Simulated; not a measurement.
Relaxation of a periodic cell of 13 atoms, Li5Co4As4 (host LiCoAs, host structure P4/nmm, interstitial Li), to a largest force component of 0.03 eV/Å in at most 60 steps.

Theory: DFT PBE, scalar-relativistic, plane waves, PAW. Settings: cutoff 420 eV, k mesh 3x3x3, gaussian smearing 0.1 eV, spin collinear.

```xyz
13
Lattice="-3.7080 -3.7080 0.0000 3.7080 -3.7080 0.0000 0.0000 0.0000 6.1216" Properties=species:S:1:pos:R:3:forces:R:3
Li 0.000 -1.854 4.107 -0.21 -0.01 0.15
Li 1.854 -3.708 2.015 -0.19 -1.02 -0.44
Co 1.854 -1.854 0.000 0.09 0.03 0.25
Co 0.000 -3.708 0.000 0.01 -0.01 -0.08
As 1.854 -3.708 4.727 0.01 0.24 -0.81
As 0.000 -1.854 1.395 0.11 0.00 0.62
Li 0.000 -5.562 4.107 1.05 -0.07 0.91
Li -1.854 -3.708 2.015 -0.32 1.50 -0.68
Co -1.854 -1.854 0.000 -0.07 0.00 0.05
Co 0.000 0.000 0.000 0.03 0.01 -0.10
As -1.854 -3.708 4.727 0.01 -0.18 -0.84
As 0.000 -5.562 1.395 2.35 -0.17 -1.17
Li -1.480 -5.468 2.737 -2.88 -0.31 2.13
```

Question: Where does it end, and by what steps?

Answer: It converged. Limits of this set-up: coarse k mesh, a small cell, in which the defect meets its images, a typed lattice constant that wasn't relaxed here. After 4 steps the energy has fallen by 1.300 eV; Li13 moved furthest, 0.46 Å.

```tsv
step	energy less start (eV)	largest force component (eV/Å)	accepted
0	0.0000	2.885	yes
1	-0.8719	1.587	yes
2	-1.2484	0.346	yes
3	-1.2993	0.081	yes
4	-1.3004	0.003	yes
```

```xyz
13
Lattice="-3.7080 -3.7080 0.0000 3.7080 -3.7080 0.0000 0.0000 0.0000 6.1216" Properties=species:S:1:pos:R:3
Li -0.171 -1.847 4.185
Li 1.883 -3.901 1.886
Co 1.883 -1.847 -0.025
Co 0.029 -3.701 -0.025
As 1.883 -3.683 4.657
As 0.046 -1.847 1.414
Li 0.229 -5.555 4.186
Li -1.825 -3.500 1.886
Co -1.825 -1.847 -0.025
Co 0.029 0.007 -0.025
As -1.825 -3.718 4.658
As 0.011 -5.555 1.414
Li -1.825 -5.555 3.036
```

Whether the end is a true minimum wasn't checked by a vibrational analysis.

Run time: 100 s on 4 threads of AMD EPYC 7R43 64-Core Processor (Zen 3) (shared host), peak memory 0.85 GiB.
